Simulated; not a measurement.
# Al2O3 (corundum): the structure under pressure, part 3 of 3

Aim: for Al2O3 (corundum), follow the structure under pressure.

DFT PBEsol, scalar-relativistic, plane waves, PAW. The steps go on from the part before.

## Step 4: Cell and atoms relaxed at 8 GPa

It takes the final geometry of step 3.

The input, input.yaml:

```yaml
crystal:
  lattice:
    - [2.3747213483, 1.3710460097, 4.3131824075]
    - [-2.3747213483, 1.3710460097, 4.3131824075]
    - [0.0, -2.7420920194, 4.3131824075]
  atoms:
    - { symbol: Al, position: [0.352058346, 0.352058346, 0.352058346] }
    - { symbol: Al, position: [0.647941654, 0.647941654, 0.647941654] }
    - { symbol: Al, position: [0.147941654, 0.147941654, 0.147941654] }
    - { symbol: Al, position: [0.852058346, 0.852058346, 0.852058346] }
    - { symbol: O, position: [0.5560261485, 0.9439738515, 0.25] }
    - { symbol: O, position: [0.4439738515, 0.0560261485, 0.75] }
    - { symbol: O, position: [0.25, 0.5560261485, 0.9439738515] }
    - { symbol: O, position: [0.75, 0.4439738515, 0.0560261485] }
    - { symbol: O, position: [0.9439738515, 0.25, 0.5560261485] }
    - { symbol: O, position: [0.0560261485, 0.75, 0.4439738515] }
scf:
  occupations: { method: fixed }
output:
  forces: true
  stress: true
  eigenvalues: true
hamiltonian:
  xc: pbesol
basis:
  ecutwfc: 560
kpoints:
  mp_grid: { grid: [5, 5, 5] }
relax:
  f_tol: 0.001
  max_steps: 60
  cell: { stress_tol: 0.02, p_target: 8 }
```

Command:

```console
$ dft run input.yaml --threads 3 --pin off --max-ram 9216MiB --backend cpu --events-out ev --progress --plain --runs-dir out
```

The program printed:

```text
Warning: RAYON_NUM_THREADS=3 ignored (pool sized by the plan → 3); use --threads N
Engine: dft, x86_64-unknown-linux-gnu
Pseudopotentials: kind: paw
Pseudopotential: Al, paw, valence charge 3, recommended cutoff 420 eV (normal), Al.paw
Pseudopotential: O, paw, valence charge 6, recommended cutoff 420 eV (normal), O.paw
Functional definition: PBEsol
  exchange = pbesol_x
  correlation = pbesol_c
Crystal: 10 atoms, lattice volume = 84.259 Å³
Basis set: ecut = 560 eV, 2543 PW (Γ), exchange–correlation on 80×80×80 points (8 copies of the dense FFT grid, shifted against one another)
Bands: 34, of which v1, the nominal top of the filled ones, is band 24 counted from 1 (23 counted from 0)
Symmetry: 12 space group operations
Space group: R-3c (ITA 167), of the structure as read, at distance tolerance 4.4e-5 Å
k-points: 19 of 125
Non-local potential: Al, projectors of the file, l = 0: 2, l = 1: 2, l = 2: 1
Non-local potential: O, projectors of the file, l = 0: 2, l = 1: 2, l = 2: 1
PAW form: soft (Blöchl's): semilocal exchange-correlation on the pseudo side does not see the compensation charge
PAW frozen core: Al, regenerated for the run's functional, and the local potential with it (the file was generated under x = pbe(κ = 0.804, μ = 0.2195149727645171), c = pbe(β = 0.06672455060314922))
PAW frozen core: O, regenerated for the run's functional, and the local potential with it (the file was generated under x = pbe(κ = 0.804, μ = 0.2195149727645171), c = pbe(β = 0.06672455060314922))
PAW one-centre angular grid: Al, 110 points (default); XC on 64 Gauss nodes
PAW one-centre angular grid: O, 110 points (default); XC on 64 Gauss nodes
Initial density: superposition of atomic densities (neutral atoms: chi_scale 0, normalization atom), corrected by the library's trained network
Initial wavefunctions: pseudopotential atomic-orbital guess
Functional: x = pbesol(κ = 0.804, μ = 0.12345679012345678), c = pbesol(β = 0.046)
SCF iter   1: F=—  HF=-5478.917637 eV  |F-HF|=—  |Δ(HF+E_count)|=         —  Δρ=1.60e-2  dr2=1.64e-1  ethr=1.77e-3  ⟨swp⟩=5.3  Hψ=2637  notcnv=0  defer=138
preconditioner: auto → Resta (q_TF=auto, 2.484 Å⁻¹)  ε∞=3.6  [insulator: Δε(μ)=6.109 eV  Ē_g=17.491 eV  n_scr=20 (ndim 8)  ℏωp=28.0 eV  f_vac=0.000  ε∞_Penn≈3.6]
SCF iter   2: F=—  HF=-5478.868104 eV  |F-HF|=—  |Δ(HF+E_count)|=   4.95e-2  Δρ=2.30e-3  dr2=1.84e-3  ethr=3.41e-4  ⟨swp⟩=2.6  Hψ=1214  notcnv=0  defer=148
SCF iter   3: F=—  HF=-5478.868205 eV  |F-HF|=—  |Δ(HF+E_count)|=   1.01e-4  Δρ=1.22e-3  dr2=5.89e-4  ethr=3.83e-6  ⟨swp⟩=2.1  Hψ=731  notcnv=0  defer=152
SCF iter   4: F=—  HF=-5478.868247 eV  |F-HF|=—  |Δ(HF+E_count)|=   4.18e-5  Δρ=8.86e-5  dr2=5.44e-6  ethr=1.23e-6  ⟨swp⟩=2.7  Hψ=946  notcnv=0  defer=144
SCF iter   5: F=—  HF=-5478.868253 eV  |F-HF|=—  |Δ(HF+E_count)|=   6.07e-6  Δρ=1.83e-5  dr2=1.76e-7  ethr=1.13e-8  ⟨swp⟩=3.0  Hψ=1150  notcnv=0  defer=101
SCF iter   6: F=-5478.868253 eV  HF=-5478.868253 eV  |F-HF|=4.10e-9  |Δ(HF+E_count)|=   5.91e-8  Δρ=2.65e-6  dr2=7.27e-9  ethr=2.08e-10  ⟨swp⟩=13.5  Hψ=4000  notcnv=0
SCF 1 converged in 6 iterations: F = -5478.868253 eV  dr2 = 7.27e-9
relax step   1: F+E_penalty+E_count = -5478.86825276 eV  Δ(F+E_penalty+E_count) = +0.000e0 eV  max|allowed force component| = 6.373e-5 eV/Å  Δτ_max = 0.0000 Å  P = +4.002 GPa  Ω = 84.259 Å³  (6 SCF iters, dr2 threshold 1.00e-7 eV, accepted)
Crystal: 10 atoms, lattice volume = 83.686 Å³
Basis set: ecut = 560 eV, 2519 PW (Γ), exchange–correlation on 80×80×80 points (8 copies of the dense FFT grid, shifted against one another)
Initial density: handed on by an earlier stage of this run
Initial wavefunctions: those handed on with the density
iter 1 solved again at ethr=3.15e-6 eV; its pass at ethr=3.10e-3 eV (dr2=1.51e-3 eV) is discarded
SCF iter   1: F=—  HF=-5478.851292 eV  |F-HF|=—  |Δ(HF+E_count)|=         —  Δρ=1.46e-3  dr2=1.51e-3  ethr=3.15e-6  ⟨swp⟩=2.6  Hψ=2376  notcnv=0  defer=152
preconditioner: auto → Resta (q_TF=auto, 2.487 Å⁻¹)  ε∞=3.5  [insulator: Δε(μ)=6.305 eV  Ē_g=17.645 eV  n_scr=20 (ndim 8)  ℏωp=28.1 eV  f_vac=0.000  ε∞_Penn≈3.5]
SCF iter   2: F=—  HF=-5478.850821 eV  |F-HF|=—  |Δ(HF+E_count)|=   4.71e-4  Δρ=3.66e-4  dr2=8.28e-5  ethr=3.15e-6  ⟨swp⟩=2.1  Hψ=957  notcnv=0  defer=152
SCF iter   3: F=—  HF=-5478.850806 eV  |F-HF|=—  |Δ(HF+E_count)|=   1.49e-5  Δρ=1.85e-4  dr2=2.49e-5  ethr=1.72e-7  ⟨swp⟩=1.0  Hψ=579  notcnv=0  defer=67
SCF iter   4: F=-5478.850804 eV  HF=-5478.850804 eV  |F-HF|=2.34e-7  |Δ(HF+E_count)|=   2.48e-6  Δρ=2.58e-5  dr2=5.90e-7  ethr=2.08e-9  ⟨swp⟩=8.5  Hψ=3916  notcnv=0
SCF 2 converged in 4 iterations: F = -5478.850804 eV  dr2 = 5.90e-7
relax step   2: F+E_penalty+E_count = -5478.85080410 eV  Δ(F+E_penalty+E_count) = +1.745e-2 eV  max|allowed force component| = 7.828e-3 eV/Å  Δτ_max = 0.0009 Å  P = +5.775 GPa  Ω = 83.686 Å³  energy of the carried Pulay correction = +1.000e-4 eV  (4 SCF iters, dr2 threshold 1.00e-6 eV, accepted)
Crystal: 10 atoms, lattice volume = 82.985 Å³
Basis set: ecut = 560 eV, 2495 PW (Γ), exchange–correlation on 80×80×80 points (8 copies of the dense FFT grid, shifted against one another)
iter 1 solved again at ethr=4.86e-6 eV; its pass at ethr=3.10e-3 eV (dr2=2.33e-3 eV) is discarded
SCF iter   1: F=—  HF=-5478.821517 eV  |F-HF|=—  |Δ(HF+E_count)|=         —  Δρ=1.82e-3  dr2=2.31e-3  ethr=4.86e-6  ⟨swp⟩=2.2  Hψ=2394  notcnv=0  defer=149
preconditioner: auto → Resta (q_TF=auto, 2.490 Å⁻¹)  ε∞=3.5  [insulator: Δε(μ)=6.418 eV  Ē_g=17.750 eV  n_scr=20 (ndim 8)  ℏωp=28.2 eV  f_vac=0.000  ε∞_Penn≈3.5]
SCF iter   2: F=—  HF=-5478.820794 eV  |F-HF|=—  |Δ(HF+E_count)|=   7.23e-4  Δρ=4.45e-4  dr2=1.15e-4  ethr=4.82e-6  ⟨swp⟩=2.0  Hψ=958  notcnv=0  defer=152
SCF iter   3: F=—  HF=-5478.820771 eV  |F-HF|=—  |Δ(HF+E_count)|=   2.35e-5  Δρ=2.27e-4  dr2=3.47e-5  ethr=2.40e-7  ⟨swp⟩=1.0  Hψ=579  notcnv=0  defer=70
SCF iter   4: F=-5478.820769 eV  HF=-5478.820768 eV  |F-HF|=3.51e-7  |Δ(HF+E_count)|=   2.39e-6  Δρ=3.13e-5  dr2=8.30e-7  ethr=2.08e-9  ⟨swp⟩=9.0  Hψ=3970  notcnv=0
SCF 3 converged in 4 iterations: F = -5478.820769 eV  dr2 = 8.30e-7
relax step   3: F+E_penalty+E_count = -5478.82076857 eV  Δ(F+E_penalty+E_count) = +3.004e-2 eV  max|allowed force component| = 1.486e-2 eV/Å  Δτ_max = 0.0004 Å  P = +8.054 GPa  Ω = 82.985 Å³  energy of the carried Pulay correction = +2.232e-4 eV  (4 SCF iters, dr2 threshold 1.00e-6 eV, accepted)
Crystal: 10 atoms, lattice volume = 82.998 Å³
iter 1 solved again at ethr=5.89e-9 eV; its pass at ethr=3.10e-3 eV (dr2=2.83e-6 eV) is discarded
SCF iter   1: F=—  HF=-5478.821442 eV  |F-HF|=—  |Δ(HF+E_count)|=         —  Δρ=8.75e-5  dr2=2.99e-6  ethr=5.89e-9  ⟨swp⟩=2.0  Hψ=2394  notcnv=0  defer=67
preconditioner: auto → Resta (q_TF=auto, 2.490 Å⁻¹)  ε∞=3.5  [insulator: Δε(μ)=6.402 eV  Ē_g=17.738 eV  n_scr=20 (ndim 8)  ℏωp=28.2 eV  f_vac=0.000  ε∞_Penn≈3.5]
SCF iter   2: F=—  HF=-5478.821446 eV  |F-HF|=—  |Δ(HF+E_count)|=   3.97e-6  Δρ=3.82e-5  dr2=5.31e-7  ethr=5.89e-9  ⟨swp⟩=2.4  Hψ=958  notcnv=0  defer=67
SCF iter   3: F=—  HF=-5478.821446 eV  |F-HF|=—  |Δ(HF+E_count)|=   2.83e-8  Δρ=1.22e-5  dr2=7.50e-8  ethr=1.11e-9  ⟨swp⟩=2.4  Hψ=1029  notcnv=0  defer=67
SCF iter   4: F=-5478.821446 eV  HF=-5478.821446 eV  |F-HF|=2.09e-9  |Δ(HF+E_count)|=   2.44e-8  Δρ=2.57e-6  dr2=5.53e-9  ethr=5.43e-11  ⟨swp⟩=8.5  Hψ=3381  notcnv=0
SCF 4 converged in 4 iterations: F = -5478.821446 eV  dr2 = 5.53e-9
relax step   4: F+E_penalty+E_count = -5478.82144619 eV  Δ(F+E_penalty+E_count) = -6.776e-4 eV  max|allowed force component| = 7.453e-3 eV/Å  Δτ_max = 0.0004 Å  P = +8.001 GPa  Ω = 82.998 Å³  energy of the carried Pulay correction = +2.209e-4 eV  (4 SCF iters, dr2 threshold 2.61e-8 eV, accepted)
Crystal: 10 atoms, lattice volume = 83.000 Å³
iter 1 solved again at ethr=3.32e-10 eV; its pass at ethr=3.10e-3 eV (dr2=1.59e-7 eV) is discarded
SCF iter   1: F=—  HF=-5478.821562 eV  |F-HF|=—  |Δ(HF+E_count)|=         —  Δρ=2.22e-5  dr2=1.98e-7  ethr=3.32e-10  ⟨swp⟩=2.1  Hψ=2490  notcnv=0  defer=55
preconditioner: auto → Resta (q_TF=auto, 2.490 Å⁻¹)  ε∞=3.5  [insulator: Δε(μ)=6.404 eV  Ē_g=17.738 eV  n_scr=20 (ndim 8)  ℏωp=28.2 eV  f_vac=0.000  ε∞_Penn≈3.5]
SCF iter   2: F=—  HF=-5478.821567 eV  |F-HF|=—  |Δ(HF+E_count)|=   4.44e-6  Δρ=1.09e-5  dr2=4.26e-8  ethr=3.32e-10  ⟨swp⟩=2.9  Hψ=1081  notcnv=0  defer=55
SCF iter   3: F=—  HF=-5478.821567 eV  |F-HF|=—  |Δ(HF+E_count)|=   4.00e-9  Δρ=3.08e-6  dr2=5.37e-9  ethr=8.87e-11  ⟨swp⟩=2.0  Hψ=1027  notcnv=0  defer=55
SCF iter   4: F=-5478.821567 eV  HF=-5478.821567 eV  |F-HF|=8.19e-12  |Δ(HF+E_count)|=  6.09e-11  Δρ=5.77e-7  dr2=2.52e-10  ethr=7.23e-12  ⟨swp⟩=7.3  Hψ=3093  notcnv=0
SCF 5 converged in 4 iterations: F = -5478.821567 eV  dr2 = 2.52e-10
relax step   5: F+E_penalty+E_count = -5478.82156680 eV  Δ(F+E_penalty+E_count) = -1.206e-4 eV  max|allowed force component| = 2.963e-3 eV/Å  Δτ_max = 0.0003 Å  P = +7.993 GPa  Ω = 83.000 Å³  energy of the carried Pulay correction = +2.205e-4 eV  (4 SCF iters, dr2 threshold 3.47e-9 eV, accepted)
iter 1 solved again at ethr=6.38e-10 eV; its pass at ethr=3.10e-3 eV (dr2=3.06e-7 eV) is discarded
SCF iter   1: F=—  HF=-5478.821460 eV  |F-HF|=—  |Δ(HF+E_count)|=         —  Δρ=1.89e-5  dr2=3.26e-7  ethr=6.38e-10  ⟨swp⟩=2.0  Hψ=2331  notcnv=0  defer=2
preconditioner: auto → Resta (q_TF=auto, 2.490 Å⁻¹)  ε∞=3.5  [insulator: Δε(μ)=6.405 eV  Ē_g=17.739 eV  n_scr=20 (ndim 8)  ℏωp=28.2 eV  f_vac=0.000  ε∞_Penn≈3.5]
SCF iter   2: F=—  HF=-5478.821465 eV  |F-HF|=—  |Δ(HF+E_count)|=   4.35e-6  Δρ=9.03e-6  dr2=7.77e-8  ethr=6.38e-10  ⟨swp⟩=2.0  Hψ=921  notcnv=0  defer=2
SCF iter   3: F=—  HF=-5478.821465 eV  |F-HF|=—  |Δ(HF+E_count)|=   2.74e-8  Δρ=1.85e-6  dr2=1.73e-9  ethr=1.62e-10  ⟨swp⟩=2.0  Hψ=921  notcnv=0  defer=2
SCF iter   4: F=-5478.821465 eV  HF=-5478.821465 eV  |F-HF|=1.27e-11  |Δ(HF+E_count)|=  3.49e-10  Δρ=5.36e-7  dr2=1.33e-10  ethr=1.14e-12  ⟨swp⟩=7.1  Hψ=3062  notcnv=0
SCF 6 converged in 4 iterations: F = -5478.821465 eV  dr2 = 1.33e-10
relax step   6: F+E_penalty+E_count = -5478.82146476 eV  Δ(F+E_penalty+E_count) = +1.020e-4 eV  max|allowed force component| = 5.176e-6 eV/Å  Δτ_max = 0.0002 Å  P = +8.000 GPa  Ω = 82.998 Å³  energy of the carried Pulay correction = +2.209e-4 eV  (4 SCF iters, dr2 threshold 5.49e-10 eV, accepted)
Initial wavefunctions: pseudopotential atomic-orbital guess (no wavefunctions were taken with the density)
iter 1 solved again at ethr=1.70e-8 eV; its pass at ethr=3.10e-3 eV (dr2=8.14e-6 eV) is discarded
SCF iter   1: F=—  HF=-5478.821218 eV  |F-HF|=—  |Δ(HF+E_count)|=         —  Δρ=2.20e-5  dr2=3.52e-8  ethr=1.70e-8  ⟨swp⟩=3.3  Hψ=4319  notcnv=0  defer=151
preconditioner: auto → Resta (q_TF=auto, 2.490 Å⁻¹)  ε∞=3.5  [insulator: Δε(μ)=6.405 eV  Ē_g=17.773 eV  n_scr=20 (ndim 8)  ℏωp=28.2 eV  f_vac=0.000  ε∞_Penn≈3.5]
SCF iter   2: F=—  HF=-5478.821223 eV  |F-HF|=—  |Δ(HF+E_count)|=   5.41e-6  Δρ=1.14e-5  dr2=9.79e-9  ethr=7.34e-11  ⟨swp⟩=2.2  Hψ=982  notcnv=0  defer=144
SCF iter   3: F=—  HF=-5478.821223 eV  |F-HF|=—  |Δ(HF+E_count)|=   2.62e-8  Δρ=9.50e-7  dr2=3.02e-10  ethr=2.04e-11  ⟨swp⟩=2.4  Hψ=1043  notcnv=0  defer=144
SCF iter   4: F=-5478.821223 eV  HF=-5478.821223 eV  |F-HF|=2.73e-12  |Δ(HF+E_count)|=  1.91e-11  Δρ=1.21e-7  dr2=4.13e-12  ethr=1.00e-12  ⟨swp⟩=13.7  Hψ=5014  notcnv=0
SCF 7 converged in 4 iterations: F = -5478.821223 eV  dr2 = 4.13e-12
relax step   7: F+E_penalty+E_count = -5478.82122344 eV  Δ(F+E_penalty+E_count) = +2.413e-4 eV  max|allowed force component| = 3.829e-5 eV/Å  Δτ_max = 0.0000 Å  P = +8.002 GPa  Ω = 82.998 Å³  stress off target by 2.27e-3 GPa  SCF on the basis re-selected at this cell (its energy is not comparable with the rows above)  (4 SCF iters)
basis re-selected at this cell: Δ(F+E_penalty+E_count) = +2.413e-4 eV, ΔP = +0.002 GPa vs the last step (what re-selecting the basis moved, of the pressure what is left beyond the Pulay correction that the steps carried, after the strain that the cell walked since its last selection, with what the two solves' SCF thresholds leave and, on support functions, any second-order correction that the steps lacked; it is no measure of the basis error at this ecutwfc). This SCF's stress stands 2.27e-3 GPa from its target on what of the cell is left free (relax.cell.stress_tol is 2.00e-2 GPa) and its largest allowed force component is 3.83e-5 eV/Å (relax.f_tol is 1.00e-3 eV/Å): within both
SCF converged after 4 iterations
Free energy (F): -5478.821223 eV
Harris-Foulkes:  -5478.821223 eV  (|F-HF|=2.73e-12)
Internal energy: -5478.821223 eV  (E = F + TS)
E sigma→0 (E₀):  -5478.821223 eV
Fermi energy:    7.963063 eV
--- Per-component energies (eV) ---
  E_band       = 72.906705
  E_kinetic    = 1183.962037
  E_local      = -1948.594233  (includes V_loc(G=0)·N_el)
  E_nonlocal   = 328.713799
  E_hartree    = 719.069148
  E_xc         = -607.414748
  E_vxc        = -694.606947  (∫ρ·V_xc dr)
  E_paw        = -2738.338809  (= ΣΔE_a)
  E_vpaw       = -234.710095  (= ΣTr[D̂ρ^β])
  E_aug_tail   = 0.003796  (compensation charges beyond the density's cutoff)
  E_ewald      = -2416.510497
  E_core_change = 0.288284  (= ΣΔE_core)
  E_smearing   = -0.000000  (= −TS)
  E_closure    = -0.000000  (closes the sum)
  Σ components = -5478.821223   (vs F -5478.821223, Δ=0.00e0)
--- Forces (eV/Å), atoms counted from 1 ---
  atom   1  Al     0.00000000    -0.00000000    -0.00001056
  atom   2  Al     0.00000000     0.00000000     0.00001056
  atom   3  Al     0.00000000    -0.00000000     0.00001056
  atom   4  Al    -0.00000000     0.00000000    -0.00001056
  atom   5  O     -0.00003829     0.00000000     0.00000000
  atom   6  O      0.00003829    -0.00000000    -0.00000000
  atom   7  O      0.00001914    -0.00003316     0.00000000
  atom   8  O     -0.00001914     0.00003316    -0.00000000
  atom   9  O      0.00001914     0.00003316     0.00000000
  atom  10  O     -0.00001914    -0.00003316    -0.00000000
  max |Σ_I F_I| component: 6.94e-18 eV/Å
--- Stress (GPa, compression-positive) ---
        8.002072      -0.000000      -0.000000
       -0.000000       8.002072       0.000000
       -0.000000       0.000000       8.002270
  P = ⅓ Tr σ = 8.0021 GPa (80.021 kbar)
--- Band table (eV; the first three rows and the last of 19) ---
  k-point 0: bands = ["-11.4226", "-8.9464", "-8.6578", "-8.6578", "-8.3274", "-8.3274", "0.8656", "1.8793", "2.2165", "2.2165", "3.3663", "3.4144", "3.4144", "4.4842", "4.9508", "6.4981", "6.4981", "6.5992", "6.5992", "7.4158", "7.4158", "7.9006", "7.9006", "7.9631", "14.3678", "17.0959", "18.9488", "19.5841", "19.5841", "19.6599", "20.3407", "20.3407", "20.3516", "21.8360"]
  k-point 1: bands = ["-11.2081", "-9.0983", "-8.7471", "-8.6976", "-8.4267", "-8.3441", "1.0735", "1.6182", "1.9656", "2.7129", "2.9960", "3.4317", "4.5655", "5.2376", "5.2762", "5.8917", "6.2337", "6.5355", "6.6527", "6.8259", "7.1845", "7.5393", "7.8317", "7.8799", "15.2319", "17.8143", "18.3527", "19.0071", "19.2287", "19.4066", "20.6350", "20.6984", "20.8541", "20.9170"]
  k-point 2: bands = ["-10.6125", "-9.7983", "-8.7133", "-8.6306", "-8.6080", "-8.4511", "1.2263", "1.4856", "2.2168", "2.7181", "3.7755", "4.1926", "4.5108", "5.1447", "5.4607", "5.8585", "6.0206", "6.4045", "6.4392", "6.5814", "6.9524", "7.2545", "7.6629", "7.7042", "16.8413", "17.7401", "17.8476", "18.3258", "19.2501", "19.7572", "20.0167", "20.1928", "20.8525", "21.0899"]
  k-point 18: bands = ["-10.3363", "-10.1133", "-8.9570", "-8.7665", "-8.4020", "-8.3283", "1.9011", "2.2116", "2.8996", "2.9268", "3.6141", "4.0228", "4.2558", "4.4265", "5.0453", "5.3155", "5.5722", "6.1541", "6.3631", "6.5971", "7.1436", "7.1560", "7.3887", "7.4464", "17.1545", "17.4638", "18.6798", "19.2293", "19.7001", "19.8308", "20.1398", "20.7382", "20.9933", "21.1252"]
--- Relaxed structure (6 steps of the walk, 6 accepted, 1 SCFs on fresh bases) ---
  F+E_penalty+E_count = -5478.82122344 eV   max|allowed force component| = 3.829e-5 eV/Å   (the final SCF, on the basis selected at the relaxed cell)
  cell:  # Å, volume = 82.9983 Å³
    - [2.363264975271086, 1.3644316696391756, 4.2899643605986855]
    - [-2.363264975271086, 1.3644316696391756, 4.2899643605986855]
    - [-5.644041831349336e-18, -2.7288633392783517, 4.2899643605986855]
  atoms:
    - { symbol: Al, position: [0.3520357521099229, 0.35203575210992294, 0.35203575210992294] }
    - { symbol: Al, position: [0.647964247890077, 0.647964247890077, 0.6479642478900769] }
    - { symbol: Al, position: [0.14796424789007703, 0.14796424789007703, 0.147964247890077] }
    - { symbol: Al, position: [0.8520357521099229, 0.852035752109923, 0.8520357521099229] }
    - { symbol: O, position: [0.5561827135390628, 0.9438172864609373, 0.24999999999999994] }
    - { symbol: O, position: [0.4438172864609372, 0.05618271353906268, 0.75] }
    - { symbol: O, position: [0.25, 0.5561827135390627, 0.9438172864609373] }
    - { symbol: O, position: [0.75, 0.4438172864609374, 0.05618271353906257] }
    - { symbol: O, position: [0.9438172864609373, 0.25, 0.5561827135390627] }
    - { symbol: O, position: [0.05618271353906262, 0.75, 0.4438172864609372] }
```

It took 11 s on 3 threads of Intel Xeon Platinum 8259CL at 2.50GHz (Skylake/Cascade Lake), shared host; peak memory 0.52 GiB.

Relaxation path:

```csv
step,E - E(step 1) (eV/cell),largest force component (eV/Å),pressure (GPa),volume (Å³)
1,0.0000,0.0001,4.00,84.26
2,0.0174,0.0078,5.78,83.69
3,0.0475,0.0149,8.05,82.99
4,0.0468,0.0075,8.00,83.00
5,0.0467,0.0030,7.99,83.00
6,0.0468,0.0000,8.00,83.00
7,0.0470,0.0000,8.00,83.00
```

Step 1 is the start. Step 7 repeats the geometry before it on a plane-wave basis chosen anew for that cell, so its energy need not be comparable with the rows above.

Lengths and angles in the start's conventional setting:

«Before» is this run's own start.

|  | before | after | change |
| --- | --- | --- | --- |
| a (Å) | 4.749 | 4.727 | -0.5 % |
| b (Å) | 4.749 | 4.727 | -0.5 % |
| c (Å) | 12.940 | 12.870 | -0.5 % |
| volume (Å³/atom) | 8.43 | 8.30 | -1.5 % |
| shortest distance (Å) | 1.851 | 1.842 | -0.5 % |
| space group (0.01 Å) | R-3c | R-3c | same |

The run keeps the 12 symmetry operations of the start, so it could not have lowered the symmetry.

## Step 5: Results

What follows sums up all 3 parts.

```
step  volume (Å³/atom)  pressure (GPa)  energy above the lowest (meV/atom)  gap on the mesh (eV)  time
   2              8.56             0.0                                 0.0                  6.03  14 s
   3              8.43             4.0                                 1.7                  6.22  11 s
   4              8.30             8.0                                 6.4                  6.40  11 s
```

```
                           quantity                                                                        value
relaxed cell, step 2 (conventional)  a = 4.774 Å, b = 4.774 Å, c = 13.014 Å, α = 90.00°, β = 90.00°, γ = 120.00°
```

From 0 to 8 GPa the volume falls by 3.1 %, and the gap on the mesh goes from 6.03 eV to 6.40 eV. The space group stays R-3c, which the runs' symmetry holds. Measured lattice constant a of Al2O3: 4.7586 Å (powder; “Effects of physical and chemical pressure on charge density wave transitions in LaAg1-xAuxSb2 single crystals”, 2022, arxiv:2211.11873). This calculation gives 4.774 Å (+0.3 %). 2 values of this kind are on record (4.7586 to 4.763 Å); this one was drawn at random, those with a stated uncertainty first. A measured lattice constant c of Al2O3 is 13.007 Å (300 K; ceramic; “New Sustainable Multilayered Membranes Based on ZrVTi for Hydrogen Purification”, 2022, pmc:9317777); the calculated 13.014 Å misses it by +0.1 %. 2 values of this kind are on record in papers (12.9903 to 13.007 Å); this one was drawn at random among those near their median, those with a stated uncertainty first. That is the cell relaxed with PBEsol, without thermal expansion or zero-point motion.

These are semilocal Kohn-Sham gaps, which aren't the measured quantity. Such gaps usually fall short of the measured ones.
